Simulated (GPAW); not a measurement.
The system is NdMnIn.

```
Nd In Mn
1.0
     4.56677    0.00000    0.00000
    -2.28339    3.95494    0.00000
     0.00000    0.00000    3.92945
Nd In Mn
1 1 1
Direct
  0.66667 0.33333 0.00000
  0.33333 0.66667 0.50000
  0.00000 0.00000 0.50000
```

The cell comes from a database or a generator and needn't be the stable form of this composition.

Base run:

```yaml
Program: GPAW 26.7.0
Functional: PBE
Potentials_or_basis: GPAW PAW data sets (gpaw-data 1.2.1)
Cutoff: 800 eV
Basis: pw
k_mesh: 7 × 7 × 7
Occupations: fermi-dirac, width 0.05 eV
Spin: collinear spin, ferromagnetic start
Starting_moments: "[3.0, 0.0, 4.0] μB"
```

Its results: band gap on the k mesh none (metal or under the smearing width); pressure 4.9 GPa; net moment 6.88 μB per cell; site moments Nd +3.13; In -0.06; Mn +3.40 μB.

**Question.** The run is repeated on the same cell with these changes: occupations from fermi-dirac, width 0.05 eV to gaussian, width 0.05 eV. What comes out?

**Answer.** Band gap on the k mesh none (metal or under the smearing width); pressure 3.3 GPa; net moment 3.53 μB per cell; site moments Nd +0.08; In -0.04; Mn +3.46 μB.

Caveats: one-centre terms of the f shell are cut off; the magnetic or orbital state may not be the lowest; spin-orbit coupling is left out, which moves the levels of the heavy elements; without U or exact exchange the f levels are misplaced, which can close gaps and shift moments and volumes.

Not every run made on this cell is shown here.

Run times: of two timed runs behind this (PBE single point; inputs of 3 atoms), the shorter needed 6.6 min of wall time and the longer 17 min, on one thread of Intel Xeon Platinum 8375C (Ice Lake) or Intel Xeon at 2.8 GHz (Skylake/Cascade Lake). The hosts were shared, so the times are rough.
